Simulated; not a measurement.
# SbAs: energy over the lattice constants a and c

A grid of calculations on SbAs (R-3m, No. 166; 2 atoms in the cell), to see where the energy is lowest and how it rises around there.

Method: DFT PBE, scalar-relativistic, plane waves, PAW.

1 further run of the same task is left out (set aside as unsound or not needed).

## (1) Starting point

It takes space group R-3m (No. 166, trigonal). The conventional cell has a = 4.025 Å, b = 4.025 Å, c = 10.837 Å, α = 90.00°, β = 90.00°, γ = 120.00°. Sb (site symmetry -3m) has 6 As at 2.94 Å as nearest neighbours. Around As (site symmetry -3m) lie 6 Sb at 2.94 Å.

As a file:

```xyz
2
Lattice="2.0127 1.1621 3.6123 -2.0127 1.1621 3.6123 0.0000 -2.3241 3.6123" Properties=species:S:1:pos:R:3 pbc="T T T"
Sb    0.0000    0.0000    5.4185
As    0.0000    0.0000    0.0000
```

The structure comes from the Crystallography Open Database.

## (2) Quick check of gap, pressure and forces

The input, input.yaml:

```yaml
crystal:
  lattice:
    - [2.0127488605, 1.1620610964, 3.61233]
    - [-2.0127488605, 1.1620610964, 3.61233]
    - [0.0, -2.3241221929, 3.61233]
  atoms:
    - { symbol: Sb, position: [0.5, 0.5, 0.5] }
    - { symbol: As, position: [0.0, 0.0, 0.0] }
basis:
  ecutwfc: 420
kpoints:
  mp_grid: { grid: [6, 6, 6] }
hamiltonian:
  xc: pbe
scf:
  occupations: { method: gaussian, width: 0.1 }
output:
  forces: true
  stress: true
  eigenvalues: true
```

Started as:

```console
$ dft run input.yaml --threads 1 --pin off --max-ram 2048MiB --backend cpu --events-out ev --progress --plain --runs-dir out
```

The program printed, cut to the lines that bear on the results:

```text
Warning: RAYON_NUM_THREADS=1 ignored (pool sized by the plan → 1); use --threads N
[...]
Pseudopotentials: kind: paw
Pseudopotential: Sb, paw, valence charge 15, recommended cutoff 420 eV (normal), Sb.paw
Pseudopotential: As, paw, valence charge 15, recommended cutoff 420 eV (normal), As.paw
Functional definition: PBE
[...]
Crystal: 2 atoms, lattice volume = 50.694 Å³
Basis set: ecut = 420 eV, 1003 PW (Γ), exchange–correlation on 60×60×60 points (8 copies of the dense FFT grid, shifted against one another)
Bands: 19, of which v1, the nominal top of the filled ones, is band 15 counted from 1 (14 counted from 0)
Symmetry: 12 space group operations
Space group: R-3m (ITA 166), of the structure as read, at distance tolerance 3.7e-5 Å
k-points: 32 of 216
[...]
SCF iter   1: F=—  HF=-11340.473448 eV  |F-HF|=—  |Δ(HF+E_count)|=         —  Δρ=9.61e-4  dr2=2.73e-4  ethr=1.77e-3  ⟨swp⟩=5.6  Hψ=2901  notcnv=0
[...]
SCF iter   6: F=-11340.472712 eV  HF=-11340.472712 eV  |F-HF|=4.84e-9  |Δ(HF+E_count)|=   1.99e-7  Δρ=4.08e-6  dr2=4.25e-9  ethr=3.33e-10  ⟨swp⟩=5.7  Hψ=2491  notcnv=0
[...]
SCF converged after 6 iterations
Free energy (F): -11340.472712 eV
[...]
E sigma→0 (E₀):  -11340.470939 eV
Entropy (-TS):   -0.003546 eV (-1.773 meV/atom)
Fermi energy:    10.396490 eV
[...]
--- Forces (eV/Å), atoms counted from 1 ---
  atom   1  Sb     0.00000000     0.00000000    -0.00000000
  atom   2  As    -0.00000000     0.00000000     0.00000000
[...]
--- Stress (GPa, compression-positive) ---
        0.203530      -0.000000       0.000000
       -0.000000       0.203530       0.000000
       -0.000000       0.000000      -3.556877
  P = ⅓ Tr σ = -1.0499 GPa (-10.499 kbar)
--- Band table (eV; the first three rows and the last of 32) ---
  k-point 0: bands = ["-25.3473", "-25.3432", "-25.3432", "-25.3218", "-25.3218", "-18.9710", "-18.9649", "-18.9649", "-18.9640", "-18.9640", "-3.0503", "5.1380", "7.8563", "9.0365", "9.0365", "13.8598", "13.8598", "14.2990", "15.0913"]
[...]
```

Wall time 1.5 s (1 thread of Arm Neoverse V2, shared host); peak memory 0.32 GiB.

Read-out: pressure -1.0 GPa, largest force 0.00 eV/Å, gap on this mesh none (metal). The gap decides the next run's mesh: 12×12×12 points.

## (3) Full relaxation

input.yaml, as its differences from that of step 2:

```diff
@@ -11,3 +11,3 @@
 kpoints:
-  mp_grid: { grid: [6, 6, 6] }
+  mp_grid: { grid: [12, 12, 12] }
 hamiltonian:
@@ -20 +20,6 @@
   eigenvalues: true
+relax:
+  adjacent_minimum: "off"
+  f_tol: 0.005
+  max_steps: 80
+  cell: { stress_tol: 0.05 }
```

Started as:

```console
$ dft run input.yaml --threads 1 --pin off --max-ram 2048MiB --backend cpu --events-out ev --progress --plain --runs-dir out
```

The program printed:

```text
Warning: RAYON_NUM_THREADS=1 ignored (pool sized by the plan → 1); use --threads N
Engine: dft, aarch64-unknown-linux-gnu
[... 4 set-up lines as earlier in the session ...]
  parameter kappa = 0.804
  parameter beta = 0.06672455060314922
  exchange = pbe_x(kappa = kappa, mu = beta*pi^2/3)
  correlation = pbe_c(beta = beta)
Crystal: 2 atoms, lattice volume = 50.694 Å³
Basis set: ecut = 420 eV, 1003 PW (Γ), exchange–correlation on 60×60×60 points (8 copies of the dense FFT grid, shifted against one another)
Bands: 19, of which v1, the nominal top of the filled ones, is band 15 counted from 1 (14 counted from 0)
[... 2 set-up lines as earlier in the session ...]
k-points: 189 of 1728
Non-local potential: Sb, projectors of the file, l = 0: 2, l = 1: 2, l = 2: 2, l = 3: 2
Non-local potential: As, projectors of the file, l = 0: 2, l = 1: 2, l = 2: 3, l = 3: 1
PAW form: soft (Blöchl's): semilocal exchange-correlation on the pseudo side does not see the compensation charge
PAW one-centre angular grid: Sb, 590 points (default); XC on 64 Gauss nodes
PAW one-centre angular grid: As, 590 points (default); XC on 64 Gauss nodes
Initial density: superposition of atomic densities (neutral atoms: chi_scale 0, normalization atom), corrected by the library's trained network
Initial wavefunctions: pseudopotential atomic-orbital guess
Functional: x = pbe(κ = 0.804, μ = 0.2195149727645171), c = pbe(β = 0.06672455060314922)
SCF iter   1: F=—  HF=-11340.480309 eV  |F-HF|=—  |Δ(HF+E_count)|=         —  Δρ=1.21e-3  dr2=1.24e-3  ethr=1.77e-3  ⟨swp⟩=5.7  Hψ=17445  notcnv=0
preconditioner: auto → Kerker (q_TF=auto, 2.500 Å⁻¹)  [metal: Δε(μ)=0.016 eV  Ē_g=9.188 eV  σ=0.100 eV  W_gap=0.09  n_scr=14 (ndim 8)  ℏωp=16.5 eV  f_vac=0.001  D(μ)=0.82/eV (n_scr^D=0)]
SCF iter   2: F=—  HF=-11340.479261 eV  |F-HF|=—  |Δ(HF+E_count)|=   1.05e-3  Δρ=4.73e-4  dr2=1.52e-4  ethr=4.14e-6  ⟨swp⟩=2.0  Hψ=6405  notcnv=0
SCF iter   3: F=—  HF=-11340.479279 eV  |F-HF|=—  |Δ(HF+E_count)|=   1.78e-5  Δρ=1.84e-4  dr2=1.68e-5  ethr=5.06e-7  ⟨swp⟩=2.8  Hψ=5258  notcnv=0
SCF iter   4: F=—  HF=-11340.479290 eV  |F-HF|=—  |Δ(HF+E_count)|=   1.10e-5  Δρ=7.06e-5  dr2=1.47e-6  ethr=5.60e-8  ⟨swp⟩=2.0  Hψ=6334  notcnv=0
SCF iter   5: F=—  HF=-11340.479292 eV  |F-HF|=—  |Δ(HF+E_count)|=   1.55e-6  Δρ=2.91e-5  dr2=2.68e-7  ethr=4.90e-9  ⟨swp⟩=3.0  Hψ=6524  notcnv=0
SCF iter   6: F=-11340.479292 eV  HF=-11340.479292 eV  |F-HF|=4.87e-9  |Δ(HF+E_count)|=   2.42e-7  Δρ=5.75e-6  dr2=1.53e-8  ethr=3.33e-10  ⟨swp⟩=5.9  Hψ=15946  notcnv=0
SCF 1 converged in 6 iterations: F = -11340.479292 eV  dr2 = 1.53e-8
relax step   1: F+E_penalty+E_count = -11340.47929187 eV  Δ(F+E_penalty+E_count) = +0.000e0 eV  max|allowed force component| = 2.551e-29 eV/Å  Δτ_max = 0.0000 Å  P = -1.112 GPa  Ω = 50.694 Å³  (6 SCF iters, dr2 threshold 1.00e-7 eV, accepted)
Crystal: 2 atoms, lattice volume = 49.408 Å³
Basis set: ecut = 420 eV, 947 PW (Γ), exchange–correlation on 60×60×60 points (8 copies of the dense FFT grid, shifted against one another)
Initial density: handed on by an earlier stage of this run
Initial wavefunctions: those handed on with the density
iter 1 solved again at ethr=5.09e-6 eV; its pass at ethr=3.10e-3 eV (dr2=1.53e-3 eV) is discarded
SCF iter   1: F=—  HF=-11340.509489 eV  |F-HF|=—  |Δ(HF+E_count)|=         —  Δρ=1.51e-3  dr2=1.61e-3  ethr=5.09e-6  ⟨swp⟩=2.0  Hψ=23944  notcnv=0
preconditioner: auto → Kerker (q_TF=auto, 2.511 Å⁻¹)  [metal: Δε(μ)=0.012 eV  Ē_g=9.364 eV  σ=0.100 eV  W_gap=0.07  n_scr=14 (ndim 8)  ℏωp=16.7 eV  f_vac=0.000  D(μ)=1.06/eV (n_scr^D=8)]
SCF iter   2: F=—  HF=-11340.509331 eV  |F-HF|=—  |Δ(HF+E_count)|=   1.58e-4  Δρ=9.37e-4  dr2=5.98e-4  ethr=5.09e-6  ⟨swp⟩=1.0  Hψ=3591  notcnv=0
SCF iter   3: F=—  HF=-11340.509312 eV  |F-HF|=—  |Δ(HF+E_count)|=   1.92e-5  Δρ=2.73e-4  dr2=5.53e-5  ethr=1.99e-6  ⟨swp⟩=2.6  Hψ=6164  notcnv=0
SCF iter   4: F=—  HF=-11340.509309 eV  |F-HF|=—  |Δ(HF+E_count)|=   2.77e-6  Δρ=1.39e-4  dr2=1.53e-5  ethr=1.84e-7  ⟨swp⟩=2.0  Hψ=6393  notcnv=0
SCF iter   5: F=—  HF=-11340.509314 eV  |F-HF|=—  |Δ(HF+E_count)|=   5.16e-6  Δρ=3.63e-5  dr2=8.46e-7  ethr=5.11e-8  ⟨swp⟩=2.0  Hψ=4532  notcnv=0
SCF iter   6: F=-11340.509315 eV  HF=-11340.509315 eV  |F-HF|=4.14e-8  |Δ(HF+E_count)|=   6.33e-7  Δρ=1.12e-5  dr2=7.31e-8  ethr=6.67e-10  ⟨swp⟩=6.0  Hψ=17528  notcnv=0
SCF 2 converged in 6 iterations: F = -11340.509315 eV  dr2 = 7.31e-8
relax step   2: F+E_penalty+E_count = -11340.50931484 eV  Δ(F+E_penalty+E_count) = -3.002e-2 eV  max|allowed force component| = 8.283e-30 eV/Å  Δτ_max = 0.0000 Å  P = +0.833 GPa  Ω = 49.408 Å³  energy of the carried Pulay correction = +2.549e-4 eV  (6 SCF iters, dr2 threshold 2.00e-7 eV, accepted)
Crystal: 2 atoms, lattice volume = 50.069 Å³
Basis set: ecut = 420 eV, 941 PW (Γ), exchange–correlation on 60×60×60 points (8 copies of the dense FFT grid, shifted against one another)
iter 1 solved again at ethr=6.82e-7 eV; its pass at ethr=3.10e-3 eV (dr2=2.05e-4 eV) is discarded
SCF iter   1: F=—  HF=-11340.514673 eV  |F-HF|=—  |Δ(HF+E_count)|=         —  Δρ=6.11e-4  dr2=1.93e-4  ethr=6.82e-7  ⟨swp⟩=3.0  Hψ=26650  notcnv=0
preconditioner: auto → Kerker (q_TF=auto, 2.505 Å⁻¹)  [metal: Δε(μ)=0.034 eV  Ē_g=9.291 eV  σ=0.100 eV  W_gap=0.19  n_scr=14 (ndim 8)  ℏωp=16.6 eV  f_vac=0.001  D(μ)=0.97/eV (n_scr^D=8)]
SCF iter   2: F=—  HF=-11340.514683 eV  |F-HF|=—  |Δ(HF+E_count)|=   9.95e-6  Δρ=4.08e-4  dr2=9.61e-5  ethr=6.44e-7  ⟨swp⟩=1.0  Hψ=3591  notcnv=0
SCF iter   3: F=—  HF=-11340.514694 eV  |F-HF|=—  |Δ(HF+E_count)|=   1.06e-5  Δρ=7.60e-5  dr2=3.89e-6  ethr=3.20e-7  ⟨swp⟩=2.0  Hψ=4544  notcnv=0
SCF iter   4: F=—  HF=-11340.514693 eV  |F-HF|=—  |Δ(HF+E_count)|=   6.09e-7  Δρ=5.23e-5  dr2=1.37e-6  ethr=1.30e-8  ⟨swp⟩=2.0  Hψ=6431  notcnv=0
SCF iter   5: F=-11340.514694 eV  HF=-11340.514694 eV  |F-HF|=9.18e-8  |Δ(HF+E_count)|=   9.69e-7  Δρ=1.34e-5  dr2=1.23e-7  ethr=6.67e-10  ⟨swp⟩=3.4  Hψ=14791  notcnv=0
SCF 3 converged in 5 iterations: F = -11340.514694 eV  dr2 = 1.23e-7
relax step   3: F+E_penalty+E_count = -11340.51469422 eV  Δ(F+E_penalty+E_count) = -5.379e-3 eV  max|allowed force component| = 5.049e-29 eV/Å  Δτ_max = 0.0000 Å  P = -0.013 GPa  Ω = 50.069 Å³  energy of the carried Pulay correction = +1.329e-4 eV  (5 SCF iters, dr2 threshold 2.00e-7 eV, accepted)
Initial wavefunctions: pseudopotential atomic-orbital guess (no wavefunctions were taken with the density)
iter 1 solved again at ethr=1.62e-7 eV; its pass at ethr=3.10e-3 eV (dr2=4.85e-5 eV) is discarded
SCF iter   1: F=—  HF=-11340.514607 eV  |F-HF|=—  |Δ(HF+E_count)|=         —  Δρ=5.70e-5  dr2=2.90e-7  ethr=1.62e-7  ⟨swp⟩=2.8  Hψ=25845  notcnv=0
preconditioner: auto → Kerker (q_TF=auto, 2.505 Å⁻¹)  [metal: Δε(μ)=0.035 eV  Ē_g=9.291 eV  σ=0.100 eV  W_gap=0.20  n_scr=14 (ndim 8)  ℏωp=16.6 eV  f_vac=0.000  D(μ)=0.97/eV (n_scr^D=8)]
SCF iter   2: F=—  HF=-11340.514608 eV  |F-HF|=—  |Δ(HF+E_count)|=   9.13e-7  Δρ=3.14e-5  dr2=1.23e-7  ethr=9.67e-10  ⟨swp⟩=2.3  Hψ=5865  notcnv=0
SCF iter   3: F=—  HF=-11340.514609 eV  |F-HF|=—  |Δ(HF+E_count)|=   7.00e-7  Δρ=4.84e-6  dr2=1.55e-8  ethr=4.11e-10  ⟨swp⟩=2.0  Hψ=4579  notcnv=0
SCF iter   4: F=—  HF=-11340.514609 eV  |F-HF|=—  |Δ(HF+E_count)|=   5.45e-9  Δρ=2.92e-6  dr2=4.32e-9  ethr=5.18e-11  ⟨swp⟩=2.0  Hψ=6429  notcnv=0
SCF iter   5: F=—  HF=-11340.514609 eV  |F-HF|=—  |Δ(HF+E_count)|=   5.93e-9  Δρ=7.24e-7  dr2=1.84e-10  ethr=1.44e-11  ⟨swp⟩=2.0  Hψ=6435  notcnv=0
SCF iter   6: F=—  HF=-11340.514609 eV  |F-HF|=—  |Δ(HF+E_count)|=  4.37e-11  Δρ=2.83e-7  dr2=2.67e-11  ethr=1.00e-12  ⟨swp⟩=2.0  Hψ=6335  notcnv=0
SCF iter   7: F=-11340.514609 eV  HF=-11340.514609 eV  |F-HF|=0.00e0  |Δ(HF+E_count)|=  1.09e-11  Δρ=4.89e-8  dr2=8.90e-13  ethr=1.00e-12  ⟨swp⟩=5.6  Hψ=14184  notcnv=0
SCF 4 converged in 7 iterations: F = -11340.514609 eV  dr2 = 8.90e-13
relax step   4: F+E_penalty+E_count = -11340.51460908 eV  Δ(F+E_penalty+E_count) = +8.514e-5 eV  max|allowed force component| = 8.743e-30 eV/Å  Δτ_max = 0.0000 Å  P = -0.015 GPa  Ω = 50.069 Å³  stress off target by 3.38e-2 GPa  SCF on the basis re-selected at this cell (its energy is not comparable with the rows above)  (7 SCF iters)
basis re-selected at this cell: Δ(F+E_penalty+E_count) = +8.514e-5 eV, ΔP = -0.002 GPa vs the last step (what re-selecting the basis moved, of the pressure what is left beyond the Pulay correction that the steps carried, after the strain that the cell walked since its last selection, with what the two solves' SCF thresholds leave and, on support functions, any second-order correction that the steps lacked; it is no measure of the basis error at this ecutwfc). This SCF's stress stands 3.38e-2 GPa from its target on what of the cell is left free (relax.cell.stress_tol is 5.00e-2 GPa) and its largest allowed force component is 8.74e-30 eV/Å (relax.f_tol is 5.00e-3 eV/Å): within both
SCF converged after 7 iterations
Free energy (F): -11340.514609 eV
Harris-Foulkes:  -11340.514609 eV  (|F-HF|=0.00e0)
Internal energy: -11340.509783 eV  (E = F + TS)
E sigma→0 (E₀):  -11340.512196 eV
Entropy (-TS):   -0.004826 eV (-2.413 meV/atom)
Fermi energy:    10.552928 eV
--- Per-component energies (eV) ---
  E_band       = -389.941886
  E_kinetic    = 308.706430
  E_local      = -3187.883379  (includes V_loc(G=0)·N_el)
  E_nonlocal   = -308.984378
  E_hartree    = 1617.042265
  E_xc         = -217.547805
  E_vxc        = -175.305589  (∫ρ·V_xc dr)
  E_paw        = -6409.463526  (= ΣΔE_a)
  E_vpaw       = -260.559545  (= ΣTr[D̂ρ^β])
  E_aug_tail   = 0.000007  (compensation charges beyond the density's cutoff)
  E_ewald      = -3142.379396
  E_smearing   = -0.004826  (= −TS)
  E_closure    = 0.000000  (closes the sum)
  Σ components = -11340.514609   (vs F -11340.514609, Δ=0.00e0)
--- Forces (eV/Å), atoms counted from 1 ---
  atom   1  Sb     0.00000000     0.00000000     0.00000000
  atom   2  As    -0.00000000    -0.00000000    -0.00000000
  max |Σ_I F_I| component: 1.62e-29 eV/Å
--- Stress (GPa, compression-positive) ---
       -0.033755      -0.000000       0.000000
       -0.000000      -0.033755      -0.000000
        0.000000      -0.000000       0.022890
  P = ⅓ Tr σ = -0.0149 GPa (-0.149 kbar)
--- Band table (eV; the first three rows and the last of 189) ---
  k-point 0: bands = ["-25.1603", "-25.1603", "-25.1562", "-25.1562", "-25.1558", "-18.7519", "-18.7519", "-18.7519", "-18.7501", "-18.7501", "-2.9635", "5.5295", "8.7814", "8.7814", "8.8037", "14.1973", "14.2062", "14.2062", "15.9369"]
  k-point 1: bands = ["-25.1603", "-25.1602", "-25.1562", "-25.1561", "-25.1558", "-18.7518", "-18.7517", "-18.7516", "-18.7502", "-18.7502", "-2.8823", "5.1465", "8.7952", "8.8143", "9.0108", "13.8031", "13.8092", "13.8948", "15.8708"]
  k-point 2: bands = ["-25.1601", "-25.1601", "-25.1561", "-25.1560", "-25.1557", "-18.7518", "-18.7518", "-18.7515", "-18.7498", "-18.7498", "-2.6399", "4.2598", "8.8450", "8.8628", "9.4378", "12.9773", "12.9802", "13.2234", "15.9377"]
  k-point 188: bands = ["-25.1597", "-25.1597", "-25.1555", "-25.1554", "-25.1554", "-18.7549", "-18.7549", "-18.7503", "-18.7453", "-18.7453", "-0.5979", "0.5457", "9.5773", "9.5773", "10.3141", "10.3141", "10.3432", "11.1650", "19.5702"]
--- Relaxed structure (3 steps of the walk, 3 accepted, 1 SCFs on fresh bases) ---
  F+E_penalty+E_count = -11340.51460908 eV   max|allowed force component| = 8.743e-30 eV/Å   (the final SCF, on the basis selected at the relaxed cell)
  cell:  # Å, volume = 50.0694 Å³
    - [2.0698324728182977, 1.1950183353435069, 3.373735610429868]
    - [-2.0698324728182977, 1.1950183353435069, 3.373735610429868]
    - [7.141217366335317e-35, -2.3900366707337115, 3.3737356104133274]
  atoms:
    - { symbol: Sb, position: [0.5, 0.5, 0.5] }
    - { symbol: As, position: [1.2312697914441584e-36, -1.1227916403885332e-35, -4.9983233061130554e-36] }
```

Run time: 34 s. Hardware: 1 thread of Arm Neoverse V2, shared host; peak memory 0.46 GiB.

The steps of the relaxation:

```csv
step,E - E(step 1) (eV/cell),largest force component (eV/Å),pressure (GPa),volume (Å³)
1,0.0000,0.0000,-1.11,50.69
2,-0.0300,0.0000,0.83,49.41
3,-0.0354,0.0000,-0.01,50.07
4,-0.0353,0.0000,-0.01,50.07
```

Step 1 is the start. Step 4 repeats the geometry before it on a plane-wave basis chosen anew for that cell, so its energy need not be comparable with the rows above.

Lengths and angles in the start's conventional setting:

|  | before | after | change |
| --- | --- | --- | --- |
| a (Å) | 4.025 | 4.140 | +2.8 % |
| b (Å) | 4.025 | 4.140 | +2.8 % |
| c (Å) | 10.837 | 10.121 | -6.6 % |
| volume (Å³/atom) | 25.35 | 25.03 | -1.2 % |
| shortest distance (Å) | 2.943 | 2.925 | -0.6 % |
| space group (0.01 Å) | R-3m | Fm-3m | changed |

The run keeps the 12 symmetry operations of the start, so it could not have lowered the symmetry.

## (4) The zero of the map

The input, input.yaml:

```yaml
crystal:
  lattice:
    - [2.0698324728, 1.1950183353, 3.3737356104]
    - [-2.0698324728, 1.1950183353, 3.3737356104]
    - [0.0, -2.3900366707, 3.3737356104]
  atoms:
    - { symbol: Sb, position: [0.5, 0.5, 0.5] }
    - { symbol: As, position: [0.0, 0.0, 0.0] }
basis:
  ecutwfc: 420
kpoints:
  mp_grid: { grid: [15, 15, 15] }
hamiltonian:
  xc: pbe
scf:
  occupations: { method: gaussian, width: 0.15 }
output:
  forces: true
  stress: true
  eigenvalues: true
```

Started as:

```console
$ dft run input.yaml --threads 1 --pin off --max-ram 2048MiB --backend cpu --events-out ev --progress --plain --runs-dir out
```

The program printed, cut to the lines that bear on the results:

```text
Warning: RAYON_NUM_THREADS=1 ignored (pool sized by the plan → 1); use --threads N
[...]
[... 4 set-up lines as earlier in the session ...]
[...]
Crystal: 2 atoms, lattice volume = 50.069 Å³
Basis set: ecut = 420 eV, 941 PW (Γ), exchange–correlation on 60×60×60 points (8 copies of the dense FFT grid, shifted against one another)
Bands: 19, of which v1, the nominal top of the filled ones, is band 15 counted from 1 (14 counted from 0)
[... 2 set-up lines as earlier in the session ...]
k-points: 344 of 3375
[...]
SCF iter   1: F=—  HF=-11340.518494 eV  |F-HF|=—  |Δ(HF+E_count)|=         —  Δρ=1.03e-3  dr2=8.36e-4  ethr=1.77e-3  ⟨swp⟩=5.3  Hψ=30863  notcnv=0
[...]
SCF iter   6: F=-11340.517589 eV  HF=-11340.517589 eV  |F-HF|=2.25e-9  |Δ(HF+E_count)|=   1.96e-7  Δρ=5.24e-6  dr2=9.20e-9  ethr=3.33e-10  ⟨swp⟩=5.6  Hψ=27864  notcnv=0
[...]
SCF converged after 6 iterations
Free energy (F): -11340.517589 eV
[...]
E sigma→0 (E₀):  -11340.512972 eV
Entropy (-TS):   -0.009234 eV (-4.617 meV/atom)
Fermi energy:    10.550765 eV
[...]
--- Forces (eV/Å), atoms counted from 1 ---
  atom   1  Sb     0.00000000    -0.00000000    -0.00000000
  atom   2  As    -0.00000000    -0.00000000    -0.00000000
[...]
--- Stress (GPa, compression-positive) ---
       -0.053551      -0.000000      -0.000000
       -0.000000      -0.053551      -0.000000
       -0.000000      -0.000000       0.004233
  P = ⅓ Tr σ = -0.0343 GPa (-0.343 kbar)
--- Band table (eV; the first three rows and the last of 344) ---
  k-point 0: bands = ["-25.1598", "-25.1598", "-25.1557", "-25.1557", "-25.1553", "-18.7499", "-18.7499", "-18.7498", "-18.7479", "-18.7479", "-2.9625", "5.5309", "8.7823", "8.7823", "8.8046", "14.1982", "14.2071", "14.2071", "15.9375"]
[...]
```

It took 12 s on 1 thread of Arm Neoverse V2, shared host; peak memory 0.52 GiB.

## (5) Setting up the map

The energy is mapped over the lattice constants a and c of the conventional cell.

The axes are (1) lattice constant a (and b): 5 values from 3.933 to 4.347 Å; (2) lattice constant c: 5 values from 9.615 to 10.627 Å.

Nothing else is relaxed (symmetry fixes all fractional coordinates). Energies count from the relaxed crystal. Points are written as (first, second).

Below, 8 of the grid's runs; all are launched alike.

## (6) The run at (4.140 Å, 10.627 Å)

input.yaml, as its differences from that of step 4:

```diff
@@ -2,5 +2,5 @@
   lattice:
-    - [2.0698324728, 1.1950183353, 3.3737356104]
-    - [-2.0698324728, 1.1950183353, 3.3737356104]
-    - [0.0, -2.3900366707, 3.3737356104]
+    - [2.0698324728, 1.1950183353, 3.5424333333]
+    - [-2.0698324728, 1.1950183353, 3.5424333333]
+    - [0.0, -2.3900366707, 3.5424333333]
   atoms:
```

Started as:

```console
$ dft run input.yaml --threads 1 --pin off --max-ram 2048MiB --backend cpu --events-out ev --progress --plain --runs-dir out
```

The program printed, cut to the lines that bear on the results:

```text
Warning: RAYON_NUM_THREADS=1 ignored (pool sized by the plan → 1); use --threads N
[...]
[... 4 set-up lines as earlier in the session ...]
[...]
Crystal: 2 atoms, lattice volume = 52.573 Å³
Basis set: ecut = 420 eV, 995 PW (Γ), exchange–correlation on 60×60×60 points (8 copies of the dense FFT grid, shifted against one another)
Bands: 19, of which v1, the nominal top of the filled ones, is band 15 counted from 1 (14 counted from 0)
[... 2 set-up lines as earlier in the session ...]
k-points: 344 of 3375
[...]
SCF iter   1: F=—  HF=-11340.485351 eV  |F-HF|=—  |Δ(HF+E_count)|=         —  Δρ=7.67e-4  dr2=4.13e-4  ethr=1.77e-3  ⟨swp⟩=5.4  Hψ=30855  notcnv=0
[...]
SCF iter   6: F=-11340.484310 eV  HF=-11340.484310 eV  |F-HF|=3.38e-9  |Δ(HF+E_count)|=   8.13e-8  Δρ=4.58e-6  dr2=8.75e-9  ethr=3.33e-10  ⟨swp⟩=4.5  Hψ=22844  notcnv=0
[...]
SCF converged after 6 iterations
Free energy (F): -11340.484310 eV
[...]
E sigma→0 (E₀):  -11340.479622 eV
Entropy (-TS):   -0.009375 eV (-4.688 meV/atom)
Fermi energy:    9.760069 eV
[...]
--- Forces (eV/Å), atoms counted from 1 ---
  atom   1  Sb     0.00000000     0.00000000    -0.00000000
  atom   2  As     0.00000000     0.00000000    -0.00000000
[...]
--- Stress (GPa, compression-positive) ---
       -2.366544      -0.000000       0.000000
        0.000000      -2.366544       0.000000
       -0.000000       0.000000      -4.229347
  P = ⅓ Tr σ = -2.9875 GPa (-29.875 kbar)
--- Band table (eV; the first three rows and the last of 344) ---
  k-point 0: bands = ["-25.8785", "-25.8777", "-25.8777", "-25.8676", "-25.8676", "-19.4830", "-19.4807", "-19.4807", "-19.4784", "-19.4784", "-3.3358", "4.4633", "7.7691", "8.3182", "8.3182", "13.2188", "13.2188", "13.4389", "14.8708"]
[...]
```

It took 12 s on 1 thread of Arm Neoverse V2, shared host; peak memory 0.53 GiB.

Energy on the map's scale: 17 meV/atom.

(Continued in part 2 of 2.)
